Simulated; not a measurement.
**BGeC (sextet): inputs that go wrong**

2 inputs are run for BGeC (sextet) as typed; the log has to tell whether the result can be used and what must change.

Computed with an electronic-structure code, Gaussian basis. Level: the settings change from run to run.

26 further runs of the same task are left out: 15 that didn't finish, 11 set aside as unsound or not needed. Runs told in other sessions of the task aren't counted.

**1. The geometry**

The geometry is a PBE0/def2-TZVP stationary point (not a proven minimum) of the parent state, kept for this charge and spin. No spin-orbit coupling is included. The filled d shell of Ge may be among the frozen orbitals whatever the setting's name suggests.

3 atoms, charge 0, spin multiplicity 6.

Atoms are counted from 1 here; the program's logs count them from 0.

Bond lengths: C1–B2 1.404 Å, B2–Ge3 2.019 Å. Angles: C1–B2–Ge3 180.0°.

**2. Try 1**

File in.yaml:

```yaml
crystal:
  periodic: [false, false, false]
  atoms:
    - {symbol: C, position_ang: [0.000000, 0.000000, -1.609400]}
    - {symbol: B, position_ang: [0.000000, 0.000000, -0.204900]}
    - {symbol: Ge, position_ang: [0.000000, 0.000000, 1.814300]}
basis:
  gaussian: {orbitals: STO-3G, point_charges: [{charge: 1.00, position_ang: [3.458, 0.799, 0.576]}]}
magnetization: {spin_polarized: false, initial_magnetization: 5}
correlation: {method: sc_nevpt2, electrons: valence, active_space: {window: {electrons: 2, orbitals: 1}}}
```

Started as:

```console
> dft run in.yaml --threads 1 --pin off --events-out ev --progress --plain --max-ram 2393MiB
```

The log of the run:

```text
Functional definition: HF
  name "HF"
  cite "Fock, Z. Phys. 61, 126 (1930) doi:10.1007/BF01340294"
  parent pbe
  exchange = exact_x
  correlation = 0
303 factors; integrals over basis functions are off by at most 3.0e-5 eV
mean field evaluation 1: about -57501.2828 eV, gradient 9.9e0 eV
mean field evaluation 2: about -57501.3054 eV, gradient 9.9e0 eV
mean field evaluation 4: about -57502.1051 eV, gradient 3.0e0 eV
mean field evaluation 8: about -57502.2014 eV, gradient 3.4e-1 eV
mean field evaluation 16: about -57503.2047 eV, gradient 5.2e-2 eV
mean field evaluation 32: about -57496.5285 eV, gradient 8.1e0 eV
mean field evaluation 64: about -57502.1748 eV, gradient 3.3e-1 eV
mean field -57503.20483373 eV, -2113.2038005675 hartree, gradient 1.1e-6 eV, S^2 8.750000; 9 other end points of the search recorded, 0 dependent functions left out
reference -57503.20483373 eV, -2113.2038005675 hartree; 24, 19 occupied and 4, 9 virtual orbitals, 303 factors
Error: 2 electrons in 1 orbitals form no window around the highest filled level of the reference
```

Wall time 0.81 s (1 thread of Arm Neoverse V1, shared host).

**Diagnosis.** The run stopped with an error. The active window can't be built from these electrons and orbitals. To mend it, choose counts that fit the spin, the electrons and the basis.

**3. Try 2**

File in.yaml:

```yaml
crystal:
  periodic: [false, false, false]
  atoms:
    - {symbol: C, position_ang: [0.000000, 0.000000, -1.609400]}
    - {symbol: B, position_ang: [0.000000, 0.000000, -0.204900]}
    - {symbol: Ge, position_ang: [0.000000, 0.000000, 1.814300]}
basis:
  gaussian: {orbitals: cc-pVDZ, fitting: {mean_field: def2-universal-jkfit}}
magnetization: {spin_polarized: false, initial_magnetization: 5}
correlation: {method: sc_nevpt2, electrons: outside_noble_gas}
accuracy: high
scf: {lower_state_search: off}
```

Same command.

The log of the run:

```text
Error: this correlation method needs an active space: name one as the reference
```

Wall time 0.03 s (1 thread of Arm Neoverse V1, shared host).

**Diagnosis.** The run was refused. This method needs an active space and has none. To mend it, add an active_space block.

**4. How the runs ended**

| try | level | ended | cause | time |
| --- | --- | --- | --- | --- |
| 1 | NEVPT2(2,1)/STO-3G | stopped by an error | the active window can't be built from these electrons and orbitals | 0.81 s |
| 2 | 'sc_nevpt2'/cc-pVDZ | refused | this method needs an active space and has none | 0.03 s |

1 stopped by an error, 1 refused.
